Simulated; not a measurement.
**C2H2Se: one molecule under many settings**

Aim: run C2H2Se under a spread of inputs, and see what each costs and gives.

Computed with an electronic-structure code, Gaussian basis. Level: the settings change from run to run.

### Step 1. The geometry

The structure was relaxed beforehand with PBE0-D4 in a triple-zeta def2 set.

SMILES `C1=C[Se]1`, 5 atoms, charge 0, spin multiplicity 1.

Atoms are counted from 1 here; the program's logs count them from 0.

Bond lengths: C1–C2 1.271 Å, C1–Se3 1.981 Å, C1–H4 1.075 Å, C2–Se3 1.981 Å, C2–H5 1.075 Å. Angles: C2–C1–Se3 71.3°, C2–C1–H4 150.9°, Se3–C1–H4 137.8°, C1–C2–Se3 71.3°, C1–C2–H5 150.9°, Se3–C2–H5 137.8°, C1–Se3–C2 37.4°.

### Step 2. rPW86-PBE/aug-pcseg-2

Options: D4 dispersion, high accuracy, the search for lower states set to off.

Contents of in.yaml:

```yaml
crystal:
  periodic: [false, false, false]
  atoms:
    - {symbol: C, position_ang: [-0.504252, -0.285482, -0.314334]}
    - {symbol: C, position_ang: [0.371553, 0.510789, 0.148279]}
    - {symbol: Se, position_ang: [0.794951, -1.324835, 0.760649]}
    - {symbol: H, position_ang: [-1.391705, -0.474040, -0.891343]}
    - {symbol: H, position_ang: [0.779353, 1.499866, 0.255449]}
basis:
  gaussian: {orbitals: aug-pcseg-2}
hamiltonian: {xc: {name: rPW86-PBE}, dispersion: d4}
accuracy: high
scf: {lower_state_search: off}
```

Launch:

```console
$ dft run in.yaml --threads 2 --pin off --events-out ev --progress --plain --max-ram 4352MiB
```

The log of the run:

```text
Functional definition: rPW86-PBE
  name "rPW86-PBE"
  cite "Murray, Lee & Langreth, J. Chem. Theory Comput. 5, 2754 (2009) doi:10.1021/ct900365q"
  cite "Perdew, Burke & Ernzerhof, Phys. Rev. Lett. 77, 3865 (1996) doi:10.1103/PhysRevLett.77.3865"
  parent pbe
  exchange = rpw86_x
  correlation = pbe_c
these checks for a lower state are left out or cut short: stability, starts, cluster_reference, orbital_swaps, neighbouring_geometries, increment
2812 factors; integrals over basis functions are off by at most 4.8e-9 eV
mean field evaluation 1: about -67468.9558 eV, gradient 7.6e1 eV
mean field evaluation 2: about -67366.8395 eV, gradient 1.6e2 eV
mean field evaluation 4: about -67482.7006 eV, gradient 1.1e1 eV
mean field evaluation 8: about -67483.1380 eV, gradient 1.6e-1 eV
mean field evaluation 16: about -67483.1380 eV, gradient 2.6e-5 eV
mean field -67483.13804306 eV, -2479.9595813686 hartree, gradient 1.8e-8 eV, S^2 0.000000; 0 other end points of the search recorded, 0 dependent functions left out
reference -67483.13806041 eV, -2479.9595820063 hartree; 24, 24 occupied and 173, 173 virtual orbitals, 2812 factors
Total energy: -67483.24386971 eV, -2479.9634704265 hartree
Checks for a lower state left out: stability, starts, cluster_reference, orbital_swaps, neighbouring_geometries, increment
```

Wall time 15 s (2 threads of Intel Xeon Platinum 8375C at 2.90GHz, shared host); peak memory 0.66 GiB.

### Step 3. r2SCANh/6-31G

in.yaml, as its differences from that of step 2:

```diff
@@ -9,5 +9,4 @@
 basis:
-  gaussian: {orbitals: aug-pcseg-2}
-hamiltonian: {xc: {name: rPW86-PBE}, dispersion: d4}
-accuracy: high
-scf: {lower_state_search: off}
+  gaussian: {orbitals: 6-31G}
+hamiltonian: {xc: {name: r2SCANh}}
+output: {forces: true}
```

Same command.

The log of the run, cut to the lines that bear on the results:

```text
Functional definition: r2SCANh
  name "r2SCANh"
  cite "Bursch, Neugebauer, Ehlert & Grimme, J. Chem. Phys. 156, 134105 (2022) doi:10.1063/5.0086040"
  cite "Furness, Kaplan, Ning, Perdew & Sun, J. Phys. Chem. Lett. 11, 8208 (2020) doi:10.1021/acs.jpclett.0c02405"
  cite "Furness, Kaplan, Ning, Perdew & Sun, J. Phys. Chem. Lett. 11, 9248 (2020) doi:10.1021/acs.jpclett.0c03077"
  parent r2scan
[...]
568 factors; integrals over basis functions are off by at most 5.9e-4 eV
[...]
mean field -67440.59366769 eV, -2478.3961044115 hartree, gradient 4.8e-6 eV, S^2 0.000000; 0 other end points of the search recorded, 0 dependent functions left out
[...]
reference -67440.59367371 eV, -2478.3961046328 hartree; 24, 24 occupied and 27, 27 virtual orbitals, 568 factors
Total energy: -67440.59367371 eV, -2478.3961046328 hartree
Atom 0 at    -0.504252    -0.285482    -0.314334 Å, force    -1.458353    -0.160021    -0.974424 eV/Å
Atom 1 at     0.371553     0.510789     0.148279 Å, force     0.553910     1.669508     0.088488 eV/Å
Atom 2 at     0.794951    -1.324835     0.760649 Å, force     0.888314    -1.482568     0.870137 eV/Å
Atom 3 at    -1.391705    -0.474040    -0.891343 Å, force     0.099076     0.069287     0.055973 eV/Å
Atom 4 at     0.779353     1.499866     0.255449 Å, force    -0.082947    -0.096206    -0.040174 eV/Å
Dipole moment:    -0.222120     0.370712    -0.217575 e Å
```

It took 2.1 s on 2 threads of Intel Xeon Platinum 8375C at 2.90GHz, shared host.

Largest force 1.935 eV/Å, dipole 2.32 D.

### Step 4. r2SCAN0/def2-mTZVP

Set apart from the defaults: atoms shaken by 0.03 Å, D3(BJ) with three-body dispersion, high accuracy.

Contents of in.yaml:

```yaml
crystal:
  periodic: [false, false, false]
  atoms:
    - {symbol: C, position_ang: [-0.538660, -0.290626, -0.283602]}
    - {symbol: C, position_ang: [0.339186, 0.490691, 0.172870]}
    - {symbol: Se, position_ang: [0.818549, -1.333797, 0.718552]}
    - {symbol: H, position_ang: [-1.402954, -0.490329, -0.919041]}
    - {symbol: H, position_ang: [0.824063, 1.492159, 0.312068]}
basis:
  gaussian: {orbitals: def2-mTZVP}
hamiltonian: {xc: {name: r2SCAN0}, dispersion: d3bjatm}
accuracy: high
```

Same command.

The log of the run, cut to the lines that bear on the results:

```text
Functional definition: r2SCAN0
  name "r2SCAN0"
  cite "Bursch, Neugebauer, Ehlert & Grimme, J. Chem. Phys. 156, 134105 (2022) doi:10.1063/5.0086040"
  cite "Furness, Kaplan, Ning, Perdew & Sun, J. Phys. Chem. Lett. 11, 8208 (2020) doi:10.1021/acs.jpclett.0c02405"
  cite "Furness, Kaplan, Ning, Perdew & Sun, J. Phys. Chem. Lett. 11, 9248 (2020) doi:10.1021/acs.jpclett.0c03077"
  parent r2scan
[...]
1519 factors; integrals over basis functions are off by at most 4.4e-9 eV
[...]
mean field -67451.60758325 eV, -2478.8008583428 hartree, gradient 4.5e-8 eV, S^2 0.000000; 0 other end points of the search recorded, 0 dependent functions left out
reference -67451.60758375 eV, -2478.8008583611 hartree; 24, 24 occupied and 56, 56 virtual orbitals, 1519 factors
Total energy: -67451.63534632 eV, -2478.8018786166 hartree
```

Run time: 5.5 s. Hardware: 2 threads of Intel Xeon Platinum 8375C at 2.90GHz, shared host.

### Step 5. RPBE/def2-mTZVPP

This run has atoms shaken by 0.03 Å, density fitting with def2-universal-jkfit, D3(BJ) with three-body dispersion.

Contents of in.yaml:

```yaml
crystal:
  periodic: [false, false, false]
  atoms:
    - {symbol: C, position_ang: [-0.523727, -0.290409, -0.307079]}
    - {symbol: C, position_ang: [0.342520, 0.550662, 0.150060]}
    - {symbol: Se, position_ang: [0.777168, -1.359743, 0.772507]}
    - {symbol: H, position_ang: [-1.388875, -0.482343, -0.903441]}
    - {symbol: H, position_ang: [0.730930, 1.464850, 0.294085]}
basis:
  gaussian: {orbitals: def2-mTZVPP, fitting: {mean_field: def2-universal-jkfit}}
hamiltonian: {xc: {name: RPBE}, dispersion: d3bjatm}
```

The command is unchanged.

The log of the run:

```text
Functional definition: RPBE
  name "RPBE"
  cite "Hammer, Hansen & Nørskov, Phys. Rev. B 59, 7413 (1999) doi:10.1103/PhysRevB.59.7413"
  cite "Perdew, Burke & Ernzerhof, Phys. Rev. Lett. 77, 3865 (1996) doi:10.1103/PhysRevLett.77.3865"
  parameter kappa = 0.804
  parameter beta = 0.06672455060314922
  exchange = rpbe_x(kappa = kappa, mu = beta*pi^2/3)
  correlation = pbe_c(beta = beta)
452 factors; integrals over basis functions are off by at most 1.8e-1 eV
mean field evaluation 1: about -67441.1324 eV, gradient 6.2e1 eV
mean field evaluation 2: about -67410.6849 eV, gradient 1.1e2 eV
mean field evaluation 4: about -67450.2426 eV, gradient 1.1e1 eV
mean field evaluation 8: about -67450.5506 eV, gradient 1.5e-1 eV
mean field -67450.55068951 eV, -2478.7620182142 hartree, gradient 3.6e-5 eV, S^2 0.000000; 0 other end points of the search recorded, 0 dependent functions left out
reference -67450.55071672 eV, -2478.7620192141 hartree; 24, 24 occupied and 60, 60 virtual orbitals, 452 factors
Total energy: -67451.23098216 eV, -2478.7870185080 hartree
```

Wall time 0.91 s (2 threads of Intel Xeon Platinum 8375C at 2.90GHz, shared host).

### Step 6. wB97X/STO-3G

Set apart from the defaults: unrestricted orbitals, a grid of angular degree 11, the search for lower states set to full.

Contents of in.yaml:

```yaml
crystal:
  periodic: [false, false, false]
  atoms:
    - {symbol: C, position_ang: [-0.504252, -0.285482, -0.314334]}
    - {symbol: C, position_ang: [0.371553, 0.510789, 0.148279]}
    - {symbol: Se, position_ang: [0.794951, -1.324835, 0.760649]}
    - {symbol: H, position_ang: [-1.391705, -0.474040, -0.891343]}
    - {symbol: H, position_ang: [0.779353, 1.499866, 0.255449]}
basis:
  gaussian: {orbitals: STO-3G, final_grid: {core_spheres: 5, valence_spheres: 4, degree: 11}}
magnetization: {spin_polarized: true, initial_magnetization: 0}
hamiltonian: {xc: {name: wB97X}}
scf: {lower_state_search: full}
output: {forces: true}
```

Same command.

The log of the run, cut to the lines that bear on the results:

```text
Functional definition: wB97X
  name "wB97X"
  cite "Chai & Head-Gordon, J. Chem. Phys. 128, 084106 (2008) doi:10.1063/1.2834918"
  cite "Becke, J. Chem. Phys. 107, 8554 (1997) doi:10.1063/1.475007"
[...]
  # The coefficients of nought are those of the uniform gas.
[...]
      + exact_x_lr(omega)
[...]
      + integral(e_c_pw_opposite_spin*poly(b97_u_opposite, 1, cos1, cos2, cos3, cos4))
343 factors; integrals over basis functions are off by at most 2.6e-5 eV
105 factors; integrals over basis functions are off by at most 1.2e-6 eV
[...]
mean field -66702.56836545 eV, -2451.2741748056 hartree, gradient 5.6e-5 eV, S^2 0.000000; 0 other end points of the search recorded, 0 dependent functions left out
[...]
reference -66702.56834444 eV, -2451.2741740334 hartree; 24, 24 occupied and 6, 6 virtual orbitals, 343 factors
Total energy: -66702.56834444 eV, -2451.2741740334 hartree
Atom 0 at    -0.504252    -0.285482    -0.314334 Å, force    -0.242106    -1.496676     0.095583 eV/Å
Atom 1 at     0.371553     0.510789     0.148279 Å, force     1.232391    -0.156078     0.874438 eV/Å
Atom 2 at     0.794951    -1.324835     0.760649 Å, force    -0.560281     0.935092    -0.548816 eV/Å
Atom 3 at    -1.391705    -0.474040    -0.891343 Å, force    -0.555730     0.049044    -0.390581 eV/Å
Atom 4 at     0.779353     1.499866     0.255449 Å, force     0.125727     0.668618    -0.030623 eV/Å
Dipole moment:    -0.172146     0.287306    -0.168623 e Å
```

Wall time 0.65 s (2 threads of Intel Xeon Platinum 8375C at 2.90GHz, shared host).

Largest force 1.519 eV/Å, dipole 1.80 D, ⟨S²⟩ 0.000.

### Step 7. r2SCAN50/aug-pcseg-2

in.yaml, as its differences from that of step 6:

```diff
@@ -9,6 +9,4 @@
 basis:
-  gaussian: {orbitals: STO-3G, final_grid: {core_spheres: 5, valence_spheres: 4, degree: 11}}
-magnetization: {spin_polarized: true, initial_magnetization: 0}
-hamiltonian: {xc: {name: wB97X}}
-scf: {lower_state_search: full}
+  gaussian: {orbitals: aug-pcseg-2}
+hamiltonian: {xc: {name: r2SCAN50}}
 output: {forces: true}
```

The command is unchanged.

The log of the run, cut to the lines that bear on the results:

```text
Functional definition: r2SCAN50
  name "r2SCAN50"
  cite "Bursch, Neugebauer, Ehlert & Grimme, J. Chem. Phys. 156, 134105 (2022) doi:10.1063/5.0086040"
  cite "Furness, Kaplan, Ning, Perdew & Sun, J. Phys. Chem. Lett. 11, 8208 (2020) doi:10.1021/acs.jpclett.0c02405"
  cite "Furness, Kaplan, Ning, Perdew & Sun, J. Phys. Chem. Lett. 11, 9248 (2020) doi:10.1021/acs.jpclett.0c03077"
  parent r2scan
[...]
1097 factors; their error is unknown
[...]
mean field -67452.34586713 eV, -2478.8279897750 hartree, gradient 1.6e-5 eV, S^2 0.000000; 0 other end points of the search recorded, 0 dependent functions left out
[...]
reference -67452.34587731 eV, -2478.8279901488 hartree; 24, 24 occupied and 173, 173 virtual orbitals, 1097 factors
Total energy: -67452.34587731 eV, -2478.8279901488 hartree
Atom 0 at    -0.504252    -0.285482    -0.314334 Å, force     0.564673     0.486489     0.302980 eV/Å
Atom 1 at     0.371553     0.510789     0.148279 Å, force    -0.543801    -0.521324    -0.282535 eV/Å
Atom 2 at     0.794951    -1.324835     0.760649 Å, force    -0.217612     0.363188    -0.213159 eV/Å
Atom 3 at    -1.391705    -0.474040    -0.891343 Å, force     0.319166     0.036569     0.212986 eV/Å
Atom 4 at     0.779353     1.499866     0.255449 Å, force    -0.122426    -0.364922    -0.020271 eV/Å
Dipole moment:    -0.224299     0.374348    -0.219709 e Å
```

Run time: 6.5 s. Hardware: 2 threads of Intel Xeon Platinum 8375C at 2.90GHz, shared host; peak memory 0.46 GiB.

Largest force 0.805 eV/Å, dipole 2.35 D.

### Step 8. LC-wPBE/aug-cc-pVDZ

Set apart from the defaults: atoms shaken by 0.03 Å, a point charge of 1.00 e beside it, high accuracy, the search for lower states set to full.

Contents of in.yaml:

```yaml
crystal:
  periodic: [false, false, false]
  atoms:
    - {symbol: C, position_ang: [-0.495163, -0.319565, -0.303466]}
    - {symbol: C, position_ang: [0.409951, 0.528539, 0.174570]}
    - {symbol: Se, position_ang: [0.817618, -1.287309, 0.791724]}
    - {symbol: H, position_ang: [-1.403556, -0.426860, -0.913464]}
    - {symbol: H, position_ang: [0.788583, 1.517727, 0.289253]}
basis:
  gaussian: {orbitals: aug-cc-pVDZ, point_charges: [{charge: 1.00, position_ang: [4.216, 0.116, -0.795]}]}
hamiltonian: {xc: {name: LC-wPBE}}
accuracy: high
scf: {lower_state_search: full}
output: {forces: true}
```

Launched as before.

The log of the run, cut to the lines that bear on the results:

```text
Functional definition: LC-wPBE
  name "LC-wPBE"
  cite "Vydrov & Scuseria, J. Chem. Phys. 125, 234109 (2006) doi:10.1063/1.2409292"
  cite "Heyd & Scuseria, J. Chem. Phys. 120, 7274 (2004) doi:10.1063/1.1668634"
  cite "Ernzerhof & Perdew, J. Chem. Phys. 109, 3313 (1998) doi:10.1063/1.476928"
  cite "Perdew, Burke & Ernzerhof, Phys. Rev. Lett. 77, 3865 (1996) doi:10.1103/PhysRevLett.77.3865"
  parent pbe
[...]
1878 factors; integrals over basis functions are off by at most 4.6e-9 eV
583 factors; integrals over basis functions are off by at most 2.2e-9 eV
[...]
mean field -67442.38504776 eV, -2478.4619364147 hartree, gradient 6.4e-8 eV, S^2 0.000000; 0 other end points of the search recorded, 0 dependent functions left out
[...]
reference -67442.38504776 eV, -2478.4619364147 hartree; 24, 24 occupied and 76, 76 virtual orbitals, 1878 factors
Total energy: -67442.38504776 eV, -2478.4619364147 hartree
Atom 0 at    -0.495163    -0.319565    -0.303466 Å, force     2.075035     2.445745     0.790229 eV/Å
Atom 1 at     0.409951     0.528539     0.174570 Å, force    -2.513525    -2.727612    -1.156910 eV/Å
Atom 2 at     0.817618    -1.287309     0.791724 Å, force     0.185980     0.011274    -0.183650 eV/Å
Atom 3 at    -1.403556    -0.426860    -0.913464 Å, force     0.439442    -0.229258     0.366334 eV/Å
Atom 4 at     0.788583     1.517727     0.289253 Å, force     0.064236     0.717560     0.102186 eV/Å
Dipole moment:    -0.567409     0.284656    -0.098426 e Å
```

It took 9.5 s on 2 threads of Intel Xeon Platinum 8375C at 2.90GHz, shared host.

Largest force 3.885 eV/Å, dipole 3.09 D.

### Step 9. SVWN5/cc-pVDZ

Set apart from the defaults: charge -1, multiplicity 2, the search for lower states set to light.

Contents of in.yaml:

```yaml
crystal:
  periodic: [false, false, false]
  atoms:
    - {symbol: C, position_ang: [-0.504252, -0.285482, -0.314334]}
    - {symbol: C, position_ang: [0.371553, 0.510789, 0.148279]}
    - {symbol: Se, position_ang: [0.794951, -1.324835, 0.760649]}
    - {symbol: H, position_ang: [-1.391705, -0.474040, -0.891343]}
    - {symbol: H, position_ang: [0.779353, 1.499866, 0.255449]}
basis:
  gaussian: {orbitals: cc-pVDZ}
total_charge: -1
magnetization: {spin_polarized: true, initial_magnetization: 1}
hamiltonian: {xc: {name: SVWN5}}
scf: {lower_state_search: light}
output: {forces: true}
```

The command is unchanged.

The log of the run, cut to the lines that bear on the results:

```text
Functional definition: SVWN5
  name "SVWN5"
  cite "Dirac, Proc. Camb. Phil. Soc. 26, 376 (1930) doi:10.1017/S0305004100016108"
  cite "Slater, Phys. Rev. 81, 385 (1951) doi:10.1103/PhysRev.81.385"
  cite "Vosko, Wilk & Nusair, Can. J. Phys. 58, 1200 (1980) doi:10.1139/p80-159"
[...]
860 factors; their error is unknown
[...]
mean field -67338.54454324 eV, -2474.6458682594 hartree, gradient 4.8e-9 eV, S^2 0.750933; 13 other end points of the search recorded, 0 dependent functions left out
[...]
reference -67338.54456566 eV, -2474.6458690831 hartree; 25, 24 occupied and 40, 41 virtual orbitals, 860 factors
Total energy: -67338.54456566 eV, -2474.6458690831 hartree
Atom 0 at    -0.504252    -0.285482    -0.314334 Å, force    -1.531955    -1.466661    -0.796283 eV/Å
Atom 1 at     0.371553     0.510789     0.148279 Å, force     1.589223     1.371083     0.852379 eV/Å
Atom 2 at     0.794951    -1.324835     0.760649 Å, force     1.347270    -2.248552     1.319702 eV/Å
Atom 3 at    -1.391705    -0.474040    -0.891343 Å, force    -1.697717     0.267014    -1.213712 eV/Å
Atom 4 at     0.779353     1.499866     0.255449 Å, force     0.293179     2.077116    -0.162086 eV/Å
Dipole moment:     0.094207    -0.157228     0.092279 e Å
```

Wall time 5.5 s (2 threads of Intel Xeon Platinum 8375C at 2.90GHz, shared host).

Largest force 2.935 eV/Å, ⟨S²⟩ 0.751.

### Step 10. B3LYP/6-31G

Options: multiplicity 3.

in.yaml, as its differences from that of step 9:

```diff
@@ -9,7 +9,5 @@
 basis:
-  gaussian: {orbitals: cc-pVDZ}
-total_charge: -1
-magnetization: {spin_polarized: true, initial_magnetization: 1}
-hamiltonian: {xc: {name: SVWN5}}
-scf: {lower_state_search: light}
+  gaussian: {orbitals: 6-31G}
+magnetization: {spin_polarized: true, initial_magnetization: 2}
+hamiltonian: {xc: {name: B3LYP}}
 output: {forces: true}
```

Launched as before.

The log of the run, cut to the lines that bear on the results:

```text
Functional definition: B3LYP
  name "B3LYP"
  cite "Stephens, Devlin, Chabalowski & Frisch, J. Phys. Chem. 98, 11623 (1994) doi:10.1021/j100096a001"
  cite "Becke, Phys. Rev. A 38, 3098 (1988) doi:10.1103/PhysRevA.38.3098"
  cite "Lee, Yang & Parr, Phys. Rev. B 37, 785 (1988) doi:10.1103/PhysRevB.37.785"
  cite "Vosko, Wilk & Nusair, Can. J. Phys. 58, 1200 (1980) doi:10.1139/p80-159"
[...]
568 factors; integrals over basis functions are off by at most 5.9e-4 eV
[...]
mean field -67440.66703903 eV, -2478.3988007585 hartree, gradient 2.8e-6 eV, S^2 2.005505; 3 other end points of the search recorded, 0 dependent functions left out
[...]
reference -67440.66722695 eV, -2478.3988076645 hartree; 25, 23 occupied and 26, 28 virtual orbitals, 568 factors
Total energy: -67440.66722695 eV, -2478.3988076645 hartree
Atom 0 at    -0.504252    -0.285482    -0.314334 Å, force    -4.147802    -3.342924    -2.265904 eV/Å
Atom 1 at     0.371553     0.510789     0.148279 Å, force     3.815616     3.897334     1.940514 eV/Å
Atom 2 at     0.794951    -1.324835     0.760649 Å, force     1.319778    -2.202667     1.292772 eV/Å
Atom 3 at    -1.391705    -0.474040    -0.891343 Å, force    -0.572352     0.752707    -0.525186 eV/Å
Atom 4 at     0.779353     1.499866     0.255449 Å, force    -0.415239     0.895551    -0.442197 eV/Å
Dipole moment:    -0.096849     0.161638    -0.094867 e Å
```

Run time: 5.5 s. Hardware: 2 threads of Intel Xeon Platinum 8375C at 2.90GHz, shared host.

Largest force 5.789 eV/Å, dipole 1.01 D, ⟨S²⟩ 2.006.

### Step 11. The runs in one table

| level | charge | multiplicity | geometry | functions | energy (eV) | time |
| --- | --- | --- | --- | --- | --- | --- |
| rPW86-PBE/aug-pcseg-2 | 0 | 1 | relaxed | 197 | -67483.244 | 15 s |
| r2SCANh/6-31G | 0 | 1 | relaxed | 51 | -67440.594 | 2.1 s |
| r2SCAN0/def2-mTZVP | 0 | 1 | shaken | 80 | -67451.635 | 5.5 s |
| RPBE/def2-mTZVPP | 0 | 1 | shaken | 84 | -67451.231 | 0.91 s |
| wB97X/STO-3G | 0 | 1 | relaxed | 30 | -66702.568 | 0.65 s |
| r2SCAN50/aug-pcseg-2 | 0 | 1 | relaxed | 197 | -67452.346 | 6.5 s |
| LC-wPBE/aug-cc-pVDZ | 0 | 1 | shaken, point charge | 100 | -67442.385 | 9.5 s |
| SVWN5/cc-pVDZ | -1 | 2 | relaxed | 65 | -67338.545 | 5.5 s |
| B3LYP/6-31G | 0 | 3 | relaxed | 51 | -67440.667 | 5.5 s |

### Step 12. Results

| quantity | value |
| --- | --- |
| runs | 9 |
| quickest | wB97X/STO-3G, 0.65 s |
| slowest | rPW86-PBE/aug-pcseg-2, 15 s |
| spread of total energies, same state and geometry | 780.7 eV |
| dipole, same state and geometry | 1.80 to 2.35 D |

Run time spans a factor of 23, from wB97X/STO-3G to rPW86-PBE/aug-pcseg-2. The jobs differ in tasks and options as well as level. Total energies at one charge and spin differ by 781 eV between levels, so only differences within one level mean anything. At the PBE0-D4/def2-TZVP geometry and in the same state, runs without warnings or point charges leave forces up to 1.94 eV/Å (r2SCANh/6-31G). At that geometry and state the dipole changes by 30 % between the lowest and highest value.
